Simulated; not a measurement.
# SiO2: a line through a two-coordinate scan, part 2 of 2

Aim: follow the energy of SiO₂ (P4_2/mnm, No. 136; 6 atoms in the cell) along one coordinate, amplitude of mode 4 (222 cm⁻¹), with the other held at amplitude of mode 5 (369 cm⁻¹) = −0.072 Å.

DFT PBE, scalar-relativistic, plane waves, PAW. The steps go on from the part before.

## 6. Grid point (−0.112 Å, −0.072 Å)

Input file input.yaml:

```yaml
crystal:
  lattice:
    - [4.2358788266, 0.0, 0.0]
    - [0.0, 4.2358788266, 0.0]
    - [0.0, 0.0, 2.6897743046]
  atoms:
    - { symbol: Si, position: [0.5, 0.5, 0.4732319549] }
    - { symbol: Si, position: [0.0, 0.0, 0.0267680451] }
    - { symbol: O, position: [0.674383101, 0.7116424844, -0.0116460752] }
    - { symbol: O, position: [0.174383101, 0.7883575156, 0.5116460752] }
    - { symbol: O, position: [0.325616899, 0.2883575156, -0.0116460752] }
    - { symbol: O, position: [0.825616899, 0.2116424844, 0.5116460752] }
basis:
  ecutwfc: 520.0
kpoints:
  mp_grid: { grid: [6, 6, 8] }
hamiltonian:
  xc: pbe
  pseudopotentials: { kind: paw, paw: { folder: soft_1 } }
scf:
  occupations: { method: gaussian, width: 0.05 }
output:
  forces: true
  stress: true
  eigenvalues: true
```

On the command line:

```console
$ dft run input.yaml --threads 2 --pin off --max-ram 4096MiB --backend cpu --events-out ev --progress --plain --runs-dir out
```

Standard output:

```text
Warning: RAYON_NUM_THREADS=2 ignored (pool sized by the plan → 2); use --threads N
Engine: dft, x86_64-unknown-linux-gnu
Pseudopotentials: kind: paw
Pseudopotential: Si, paw, valence charge 4, recommended cutoff 420 eV (normal), <dir>
Pseudopotential: O, paw, valence charge 6, recommended cutoff 420 eV (normal), <dir>
Functional definition: PBE
  parameter kappa = 0.804
  parameter beta = 0.06672455060314922
  exchange = pbe_x(kappa = kappa, mu = beta*pi^2/3)
  correlation = pbe_c(beta = beta)
Crystal: 6 atoms, lattice volume = 48.262 Å³
Basis set: ecut = 520 eV, 1283 PW (Γ), exchange–correlation on 64×64×48 points (8 copies of the dense FFT grid, shifted against one another)
Bands: 22, of which v1, the nominal top of the filled ones, is band 16 counted from 1 (15 counted from 0)
Symmetry: 4 space group operations
Space group: P21212 (ITA 18), of the structure as read, at distance tolerance 3.6e-5 Å
k-points: 80 of 288 (time reversal used)
Non-local potential: Si, projectors of the file, l = 0: 2, l = 1: 2, l = 2: 1
Non-local potential: O, projectors of the file, l = 0: 2, l = 1: 2, l = 2: 1
PAW form: soft (Blöchl's): semilocal exchange-correlation on the pseudo side does not see the compensation charge
PAW one-centre angular grid: Si, 110 points (default); XC on 64 Gauss nodes
PAW one-centre angular grid: O, 110 points (default); XC on 64 Gauss nodes
Initial density: superposition of atomic densities (chi_scale 0.1, normalization cell, long waves kept (reshape's long-wave potential 0.00 eV rms))
Initial wavefunctions: pseudopotential atomic-orbital guess
Functional: x = pbe(κ = 0.804, μ = 0.2195149727645171), c = pbe(β = 0.06672455060314922)
SCF iter   1: F=—  HF=-3549.017147 eV  |F-HF|=—  |Δ(HF+E_count)|=         —  Δρ=1.43e-1  dr2=8.07e0  ethr=3.10e-3  ⟨swp⟩=6.0  Hψ=9591  notcnv=0
preconditioner: auto → none  [insulator: Δε(μ)=6.188 eV  Ē_g=19.049 eV  σ=0.050 eV  W_gap=1.00  n_scr=10 (ndim 8)  ℏωp=30.2 eV  f_vac=0.000  D(μ)=0.00/eV (n_scr^D=0)  ε∞_Penn≈3.5]
SCF iter   2: F=—  HF=-3547.033429 eV  |F-HF|=—  |Δ(HF+E_count)|=    1.98e0  Δρ=6.67e-2  dr2=8.20e-1  ethr=3.10e-3  ⟨swp⟩=3.6  Hψ=4739  notcnv=0  defer=146
SCF iter   3: F=—  HF=-3546.861604 eV  |F-HF|=—  |Δ(HF+E_count)|=   1.72e-1  Δρ=2.35e-2  dr2=9.65e-2  ethr=2.56e-3  ⟨swp⟩=2.5  Hψ=3498  notcnv=0  defer=148
SCF iter   4: F=—  HF=-3546.892810 eV  |F-HF|=—  |Δ(HF+E_count)|=   3.12e-2  Δρ=1.71e-3  dr2=5.92e-4  ethr=3.02e-4  ⟨swp⟩=2.3  Hψ=2195  notcnv=0  defer=148
SCF iter   5: F=—  HF=-3546.893349 eV  |F-HF|=—  |Δ(HF+E_count)|=   5.39e-4  Δρ=2.55e-4  dr2=8.40e-6  ethr=1.85e-6  ⟨swp⟩=2.2  Hψ=2860  notcnv=0  defer=68
automatic band count: iteration 5 solves 21 bands in place of 22: the levels show a gap, and the empty bands left out lie too high to hold charge; the band table lists the bands solved (type scf.n_extra_bands for more)
SCF iter   6: F=—  HF=-3546.893403 eV  |F-HF|=—  |Δ(HF+E_count)|=   5.47e-5  Δρ=2.79e-5  dr2=2.41e-7  ethr=2.63e-8  ⟨swp⟩=2.0  Hψ=2882  notcnv=0  defer=68
SCF iter   7: F=-3546.893403 eV  HF=-3546.893403 eV  |F-HF|=2.70e-9  |Δ(HF+E_count)|=   1.29e-7  Δρ=3.60e-6  dr2=2.72e-9  ethr=3.13e-10  ⟨swp⟩=10.5  Hψ=8814  notcnv=0
SCF 1 converged in 7 iterations: F = -3546.893403 eV  dr2 = 2.72e-9
SCF converged after 7 iterations
Free energy (F): -3546.893403 eV
Harris-Foulkes:  -3546.893403 eV  (|F-HF|=2.70e-9)
Internal energy: -3546.893403 eV  (E = F + TS)
E sigma→0 (E₀):  -3546.893403 eV
Fermi energy:    12.386576 eV
--- Per-component energies (eV) ---
  E_band       = 52.801429
  E_kinetic    = 782.536236
  E_local      = -1224.388487  (includes V_loc(G=0)·N_el)
  E_nonlocal   = 249.305820
  E_hartree    = 447.547432
  E_xc         = -404.124559
  E_vxc        = -468.352138  (∫ρ·V_xc dr)
  E_paw        = -1677.643360  (= ΣΔE_a)
  E_vpaw       = -181.394680  (= ΣTr[D̂ρ^β])
  E_aug_tail   = 0.000863  (compensation charges beyond the density's cutoff)
  E_ewald      = -1720.127349
  E_smearing   = -0.000000  (= −TS)
  E_closure    = -0.000000  (closes the sum)
  Σ components = -3546.893403   (vs F -3546.893403, Δ=0.00e0)
--- Forces (eV/Å), atoms counted from 1 ---
  atom   1  Si     0.00000000     0.00000000     0.99289190
  atom   2  Si     0.00000000     0.00000000    -0.99289190
  atom   3  O      0.23507956    -0.25768137     0.25521420
  atom   4  O      0.23507956     0.25768137    -0.25521420
  atom   5  O     -0.23507956     0.25768137     0.25521420
  atom   6  O     -0.23507956    -0.25768137    -0.25521420
  max |Σ_I F_I| component: 5.55e-17 eV/Å
--- Stress (GPa, compression-positive) ---
        4.365083       0.000000       0.000000
        0.000000      -5.098123       0.000000
        0.000000       0.000000      -0.720683
  P = ⅓ Tr σ = -0.4846 GPa (-4.846 kbar)
--- Band table (eV; the first three rows and the last of 80) ---
  k-point 0: bands = ["-12.1951", "-8.8793", "-8.6179", "-8.5823", "-0.5968", "3.3417", "4.0422", "4.2065", "4.8154", "5.0763", "6.9002", "7.1103", "7.4966", "9.0405", "9.2657", "9.8568", "14.9163", "16.5834", "18.2256", "18.3040", "21.2734"]
  k-point 1: bands = ["-11.9954", "-8.7707", "-8.5575", "-8.5229", "-0.5168", "3.5206", "4.1701", "4.3531", "4.3664", "4.7900", "6.2341", "6.4277", "6.7479", "8.9309", "9.0949", "9.7016", "15.6548", "17.6142", "19.0883", "19.1439", "20.3314"]
  k-point 2: bands = ["-11.4237", "-8.5835", "-8.4868", "-8.2838", "-0.3434", "3.3859", "3.6917", "4.0090", "4.8004", "4.9115", "4.9133", "5.0341", "5.6035", "8.5625", "8.5723", "9.1779", "16.8404", "19.4288", "19.9835", "20.8438", "20.8725"]
  k-point 79: bands = ["-9.3126", "-9.3126", "-8.1990", "-8.1990", "-0.4665", "-0.4665", "2.1058", "2.1058", "5.5365", "5.5365", "5.6758", "5.6758", "8.2236", "8.2236", "8.5542", "8.5542", "16.7166", "16.7166", "20.4905", "20.4905", "21.5801"]
```

Run time: 5.4 s. Hardware: 2 threads of AMD EPYC 7R43 (Zen 3), shared host; peak memory 0.45 GiB.

Energy on the map's scale: 0.163 eV.

## 7. Point (−0.056 Å, −0.072 Å)

Input file input.yaml:

```yaml
crystal:
  lattice:
    - [4.2358788266, 0.0, 0.0]
    - [0.0, 4.2358788266, 0.0]
    - [0.0, 0.0, 2.6897743046]
  atoms:
    - { symbol: Si, position: [0.5, 0.5, 0.4732319549] }
    - { symbol: Si, position: [0.0, 0.0, 0.0267680451] }
    - { symbol: O, position: [0.6836979468, 0.7023276386, -0.0116460752] }
    - { symbol: O, position: [0.1836979468, 0.7976723614, 0.5116460752] }
    - { symbol: O, position: [0.3163020532, 0.2976723614, -0.0116460752] }
    - { symbol: O, position: [0.8163020532, 0.2023276386, 0.5116460752] }
basis:
  ecutwfc: 520.0
kpoints:
  mp_grid: { grid: [6, 6, 8] }
hamiltonian:
  xc: pbe
  pseudopotentials: { kind: paw, paw: { folder: soft_1 } }
scf:
  occupations: { method: gaussian, width: 0.05 }
output:
  forces: true
  stress: true
  eigenvalues: true
  write_density: true
  write_potential: true
  elf: true
  volumetric_format: npy
```

On the command line:

```console
$ dft run input.yaml --threads 2 --pin off --max-ram 4096MiB --backend cpu --events-out ev --progress --plain --runs-dir out
```

Standard output:

```text
[... 32 lines left out ...]
SCF 1 converged in 7 iterations: F = -3546.949767 eV  dr2 = 3.23e-9
SCF converged after 7 iterations
Free energy (F): -3546.949767 eV
Harris-Foulkes:  -3546.949767 eV  (|F-HF|=2.90e-9)
Internal energy: -3546.949767 eV  (E = F + TS)
E sigma→0 (E₀):  -3546.949767 eV
Fermi energy:    12.446004 eV
--- Per-component energies (eV) ---
  E_band       = 52.107405
  E_kinetic    = 782.966889
  E_local      = -1228.414197  (includes V_loc(G=0)·N_el)
  E_nonlocal   = 249.422418
  E_hartree    = 449.066107
  E_xc         = -404.211557
  E_vxc        = -468.463797  (∫ρ·V_xc dr)
  E_paw        = -1677.760895  (= ΣΔE_a)
  E_vpaw       = -181.535881  (= ΣTr[D̂ρ^β])
  E_aug_tail   = 0.000867  (compensation charges beyond the density's cutoff)
  E_ewald      = -1718.019400
  E_smearing   = -0.000000  (= −TS)
  E_closure    = -0.000000  (closes the sum)
  Σ components = -3546.949767   (vs F -3546.949767, Δ=0.00e0)
--- Forces (eV/Å), atoms counted from 1 ---
  atom   1  Si     0.00000000     0.00000000     1.00969563
  atom   2  Si     0.00000000     0.00000000    -1.00969563
  atom   3  O      0.14177877    -0.08798935     0.25174275
  atom   4  O      0.14177877     0.08798935    -0.25174275
  atom   5  O     -0.14177877     0.08798935     0.25174275
  atom   6  O     -0.14177877    -0.08798935    -0.25174275
  max |Σ_I F_I| component: 1.39e-17 eV/Å
--- Stress (GPa, compression-positive) ---
        2.777220       0.000000       0.000000
        0.000000      -2.020425       0.000000
        0.000000       0.000000      -0.003554
  P = ⅓ Tr σ = 0.2511 GPa (2.511 kbar)
--- Band table (eV; the first three rows and the last of 80) ---
  k-point 0: bands = ["-12.2231", "-8.8408", "-8.7094", "-8.6070", "-0.6161", "3.5338", "3.9682", "4.0376", "4.7777", "5.0524", "6.9171", "7.0229", "7.4662", "9.0642", "9.1789", "9.9359", "14.9561", "16.5894", "18.2374", "18.2765", "21.1090", "21.5346"]
  k-point 1: bands = ["-12.0233", "-8.7354", "-8.6109", "-8.5821", "-0.5401", "3.7095", "4.1348", "4.1960", "4.2918", "4.7565", "6.2462", "6.3433", "6.7350", "8.9383", "9.0220", "9.7684", "15.7004", "17.6224", "19.1004", "19.1283", "20.2730", "22.4326"]
  k-point 2: bands = ["-11.4514", "-8.6079", "-8.4622", "-8.3602", "-0.3777", "3.3790", "3.6449", "4.1919", "4.5993", "4.9008", "4.9008", "4.9556", "5.6092", "8.5277", "8.5327", "9.2250", "16.9014", "19.4639", "19.9742", "20.8731", "20.8876", "23.1280"]
  k-point 79: bands = ["-9.3534", "-9.3534", "-8.2048", "-8.2048", "-0.5074", "-0.5074", "2.0924", "2.0924", "5.5152", "5.5152", "5.6550", "5.6550", "8.2297", "8.2297", "8.5078", "8.5078", "16.7653", "16.7653", "20.5259", "20.5259", "21.6380", "21.6380"]
```

Wall time 6.7 s (2 threads of AMD EPYC 7R43 (Zen 3), shared host); peak memory 0.46 GiB.

Density in a lattice plane of the grid's cell (edges 4.24 and 4.24 Å, at 0.027 of the third edge), which holds Si and O.

Values in e/Å³, 12 rows by 12 columns:
```
0.17 0.25 0.29 0.19 0.10 0.07 0.12 0.28 0.48 0.55 0.48 0.28
0.27 0.30 0.28 0.18 0.10 0.12 0.35 1.19 2.27 1.86 0.94 0.44
0.22 0.20 0.19 0.13 0.10 0.19 0.71 3.26 6.45 4.72 1.55 0.45
0.12 0.10 0.10 0.10 0.11 0.23 0.80 3.40 6.83 5.23 1.51 0.34
0.07 0.06 0.09 0.15 0.19 0.26 0.54 1.52 2.74 2.09 0.71 0.18
0.05 0.08 0.22 0.47 0.61 0.49 0.39 0.49 0.61 0.47 0.22 0.08
0.07 0.18 0.71 2.09 2.74 1.52 0.54 0.26 0.19 0.15 0.09 0.06
0.12 0.34 1.51 5.23 6.83 3.40 0.80 0.23 0.11 0.10 0.10 0.10
0.22 0.45 1.55 4.72 6.45 3.26 0.71 0.19 0.10 0.13 0.19 0.20
0.27 0.44 0.94 1.86 2.27 1.19 0.35 0.12 0.10 0.18 0.28 0.30
0.17 0.28 0.48 0.55 0.48 0.28 0.12 0.07 0.10 0.19 0.29 0.25
0.12 0.17 0.27 0.23 0.14 0.09 0.07 0.09 0.14 0.23 0.27 0.17
```
Columns run along the first of these edges and rows up along the second, over one cell in 12 and 12 even steps from the bottom left corner. Atoms in the plane (fractional): Si at (0.00, 0.00), O at (0.68, 0.70), O at (0.32, 0.30).

ELF in the same plane.

Ten even steps from ' ' (0.02) to '@' (0.84):
```
::::..........            ..--============::....
......::::::..          ::++##%%%%%%%%%%##++--..
....::::::....        ::**%%@@@@@@@@@@@@@@%%++::
....::::....        ..==%%@@@@@@@@@@@@@@@@%%**--
..........          ..++%%@@@@%%****%%@@@@%%**--
..                  ::++%%@@%%**==++##@@@@%%++::
                    ..==##%%%%##****%%@@@@%%++::
                    ..::++##%%%%%%@@@@@@@@##==..
        ..::::----::....::++##%%@@@@@@@@##++::  
      ::==**######++--::..::--++######**==::    
    ::++##@@@@@@@@%%##++::....::----::::..      
  ..==##@@@@@@@@%%%%%%##++::..                  
  ::++%%@@@@%%****##%%%%##==..                  
..::++%%@@@@##++==**%%@@%%++::                  
..--**%%@@@@%%****%%@@@@%%++..          ........
..--**%%@@@@@@@@@@@@@@@@%%==..        ....::::..
..::++%%@@@@@@@@@@@@@@%%**::        ....::::::..
....--++##%%%%%%%%%%##++::          ..::::::....
::....::============--..            ..........::
==::......::......              ......::......::
```
Columns run along the first of these edges and rows up along the second, over one cell in 24 and 20 even steps from the bottom left corner. Atoms in the plane (fractional): Si at (0.00, 0.00), O at (0.68, 0.70), O at (0.32, 0.30).

Both are smooth fields of the valence electrons: close to the nuclei they are not physical.

Maxima of ELF outside the ion cores: 0.86 on the O–Si line, 0.7 Å from O; 0.86 beside O, off the lines to its neighbours, 0.6 Å from O.

That is 0.107 eV from the zero.

## 8. Point (0.000 Å, −0.072 Å)

Input file input.yaml:

```yaml
crystal:
  lattice:
    - [4.2358788266, 0.0, 0.0]
    - [0.0, 4.2358788266, 0.0]
    - [0.0, 0.0, 2.6897743046]
  atoms:
    - { symbol: Si, position: [0.5, 0.5, 0.4732319549] }
    - { symbol: Si, position: [0.0, 0.0, 0.0267680451] }
    - { symbol: O, position: [0.6930127927, 0.6930127927, -0.0116460752] }
    - { symbol: O, position: [0.1930127927, 0.8069872073, 0.5116460752] }
    - { symbol: O, position: [0.3069872073, 0.3069872073, -0.0116460752] }
    - { symbol: O, position: [0.8069872073, 0.1930127927, 0.5116460752] }
basis:
  ecutwfc: 520.0
kpoints:
  mp_grid: { grid: [6, 6, 8] }
hamiltonian:
  xc: pbe
  pseudopotentials: { kind: paw, paw: { folder: soft_1 } }
scf:
  occupations: { method: gaussian, width: 0.05 }
output:
  forces: true
  stress: true
  eigenvalues: true
```

On the command line:

```console
$ dft run input.yaml --threads 2 --pin off --max-ram 4096MiB --backend cpu --events-out ev --progress --plain --runs-dir out
```

Standard output:

```text
Warning: RAYON_NUM_THREADS=2 ignored (pool sized by the plan → 2); use --threads N
[... 9 set-up lines as earlier in the session ...]
Crystal: 6 atoms, lattice volume = 48.262 Å³
Basis set: ecut = 520 eV, 1283 PW (Γ), exchange–correlation on 64×64×48 points (8 copies of the dense FFT grid, shifted against one another)
Bands: 22, of which v1, the nominal top of the filled ones, is band 16 counted from 1 (15 counted from 0)
Symmetry: 8 space group operations
Space group: P-421m (ITA 113), of the structure as read, at distance tolerance 3.6e-5 Å
k-points: 50 of 288 (time reversal used)
[... 8 set-up lines as earlier in the session ...]
SCF iter   1: F=—  HF=-3549.111198 eV  |F-HF|=—  |Δ(HF+E_count)|=         —  Δρ=1.43e-1  dr2=8.13e0  ethr=3.10e-3  ⟨swp⟩=6.1  Hψ=5970  notcnv=0
preconditioner: auto → none  [insulator: Δε(μ)=6.161 eV  Ē_g=19.133 eV  σ=0.050 eV  W_gap=1.00  n_scr=10 (ndim 8)  ℏωp=30.2 eV  f_vac=0.000  D(μ)=0.00/eV (n_scr^D=0)  ε∞_Penn≈3.5]
SCF iter   2: F=—  HF=-3547.105140 eV  |F-HF|=—  |Δ(HF+E_count)|=    2.01e0  Δρ=6.65e-2  dr2=8.11e-1  ethr=3.10e-3  ⟨swp⟩=3.7  Hψ=3024  notcnv=0  defer=88
SCF iter   3: F=—  HF=-3546.935814 eV  |F-HF|=—  |Δ(HF+E_count)|=   1.69e-1  Δρ=2.35e-2  dr2=9.62e-2  ethr=2.53e-3  ⟨swp⟩=2.5  Hψ=2162  notcnv=0  defer=90
SCF iter   4: F=—  HF=-3546.967170 eV  |F-HF|=—  |Δ(HF+E_count)|=   3.14e-2  Δρ=1.70e-3  dr2=5.77e-4  ethr=3.01e-4  ⟨swp⟩=2.5  Hψ=1410  notcnv=0  defer=90
SCF iter   5: F=—  HF=-3546.967725 eV  |F-HF|=—  |Δ(HF+E_count)|=   5.54e-4  Δρ=2.59e-4  dr2=8.52e-6  ethr=1.80e-6  ⟨swp⟩=2.2  Hψ=1797  notcnv=0  defer=40
automatic band count: iteration 5 solves 21 bands in place of 22: the levels show a gap, and the empty bands left out lie too high to hold charge; the band table lists the bands solved (type scf.n_extra_bands for more)
SCF iter   6: F=—  HF=-3546.967679 eV  |F-HF|=—  |Δ(HF+E_count)|=   4.54e-5  Δρ=2.56e-5  dr2=2.73e-7  ethr=2.66e-8  ⟨swp⟩=2.0  Hψ=1810  notcnv=0  defer=40
SCF iter   7: F=-3546.967679 eV  HF=-3546.967679 eV  |F-HF|=2.25e-9  |Δ(HF+E_count)|=   4.34e-8  Δρ=3.71e-6  dr2=3.28e-9  ethr=3.13e-10  ⟨swp⟩=10.2  Hψ=5491  notcnv=0
SCF 1 converged in 7 iterations: F = -3546.967679 eV  dr2 = 3.28e-9
SCF converged after 7 iterations
Free energy (F): -3546.967679 eV
Harris-Foulkes:  -3546.967679 eV  (|F-HF|=2.25e-9)
Internal energy: -3546.967679 eV  (E = F + TS)
E sigma→0 (E₀):  -3546.967679 eV
Fermi energy:    12.466276 eV
--- Per-component energies (eV) ---
  E_band       = 51.877199
  E_kinetic    = 783.113418
  E_local      = -1229.787097  (includes V_loc(G=0)·N_el)
  E_nonlocal   = 249.462054
  E_hartree    = 449.587340
  E_xc         = -404.241340
  E_vxc        = -468.502043  (∫ρ·V_xc dr)
  E_paw        = -1677.800376  (= ΣΔE_a)
  E_vpaw       = -181.583306  (= ΣTr[D̂ρ^β])
  E_aug_tail   = 0.000875  (compensation charges beyond the density's cutoff)
  E_ewald      = -1717.302552
  E_smearing   = -0.000000  (= −TS)
  E_closure    = -0.000000  (closes the sum)
  Σ components = -3546.967679   (vs F -3546.967679, Δ=0.00e0)
--- Forces (eV/Å), atoms counted from 1 ---
  atom   1  Si     0.00000000     0.00000000     1.01536211
  atom   2  Si     0.00000000    -0.00000000    -1.01536211
  atom   3  O      0.03963748     0.03963748     0.25056121
  atom   4  O      0.03963748    -0.03963748    -0.25056121
  atom   5  O     -0.03963748    -0.03963748     0.25056121
  atom   6  O     -0.03963748     0.03963748    -0.25056121
  max |Σ_I F_I| component: 6.94e-18 eV/Å
--- Stress (GPa, compression-positive) ---
        0.636891       0.000000       0.000000
        0.000000       0.636891      -0.000000
        0.000000      -0.000000       0.241227
  P = ⅓ Tr σ = 0.5050 GPa (5.050 kbar)
--- Band table (eV; the first three rows and the last of 50) ---
  k-point 0: bands = ["-12.2324", "-8.7838", "-8.7838", "-8.6154", "-0.6226", "3.7433", "3.7433", "4.0361", "4.7651", "5.0442", "6.9583", "6.9583", "7.4560", "9.1112", "9.1112", "9.9631", "14.9694", "16.5914", "18.2544", "18.2544", "21.0524"]
  k-point 1: bands = ["-12.0327", "-8.6818", "-8.6818", "-8.5904", "-0.5479", "3.9150", "3.9150", "4.2196", "4.2566", "4.7451", "6.2829", "6.2829", "6.7305", "8.9695", "8.9695", "9.7915", "15.7157", "17.6250", "19.1138", "19.1138", "20.2513"]
  k-point 2: bands = ["-11.4606", "-8.6162", "-8.4198", "-8.4198", "-0.3892", "3.3766", "3.6293", "4.3906", "4.3906", "4.8967", "4.9154", "4.9154", "5.6109", "8.5181", "8.5181", "9.2411", "16.9219", "19.4753", "19.9701", "20.8876", "20.8876"]
  k-point 49: bands = ["-9.3670", "-9.3670", "-8.2068", "-8.2068", "-0.5211", "-0.5211", "2.0880", "2.0880", "5.5084", "5.5084", "5.6482", "5.6482", "8.2316", "8.2316", "8.4922", "8.4922", "16.7819", "16.7819", "20.5371", "20.5371", "21.6579"]
```

Run time: 3.5 s. Hardware: 2 threads of AMD EPYC 7R43 (Zen 3), shared host; peak memory 0.41 GiB.

On the map this point reads 0.089 eV.

## 9. The line in numbers

The summary covers parts 1 to 2.

```
amplitude of mode 4 (222 cm⁻¹), largest displacement (Å)  step  energy (eV)  slope (eV per Å)  pressure (GPa)  band gap on the k-mesh (eV)  largest force on an atom (eV/Å)
                                                  −0.279     3        0.667              −5.1           −4.57                        5.000                             1.36
                                                  −0.223     4        0.428              −3.5           −3.04                        5.153                             0.95
                                                  −0.167     5        0.266              −2.3           −1.62                        5.117                             0.97
                                                  −0.112     6        0.163              −1.4           −0.48                        5.059                             0.99
                                                  −0.056     7        0.107              −0.6            0.25                        5.020                             1.01
                                                   0.000     8        0.089               0.0            0.51                        5.006                             1.01
                                                   0.056     –        0.107               0.6            0.25                        5.020                             1.01
                                                   0.112     –        0.163               1.4           −0.48                        5.059                             0.99
                                                   0.167     –        0.266               2.3           −1.62                        5.117                             0.97
                                                   0.223     –        0.428               3.5           −3.04                        5.153                             0.95
                                                   0.279     –        0.667               5.1           −4.57                        5.000                             1.36
```

Energies count from the relaxed high-symmetry cell. Rows without a step come from runs not printed here or follow by symmetry. Slopes come from the forces (and the stress, where the cell changes), not from differences of energies.

**Reading.** Of the points computed the energy is lowest at 0.000 Å, 0.089 eV from the zero. A fit to energies and slopes at the lowest point and its two neighbours puts the minimum at 0.0000 Å, with a curvature of about 11 eV per Å². The highest point computed, at −0.279 Å, lies 0.578 eV above the lowest. This is one cut through a surface in two coordinates; the map's lowest point lies off it.

The gaps are Kohn-Sham values of a semilocal functional, not quasiparticle or optical gaps. Such gaps usually fall short of the measured ones.
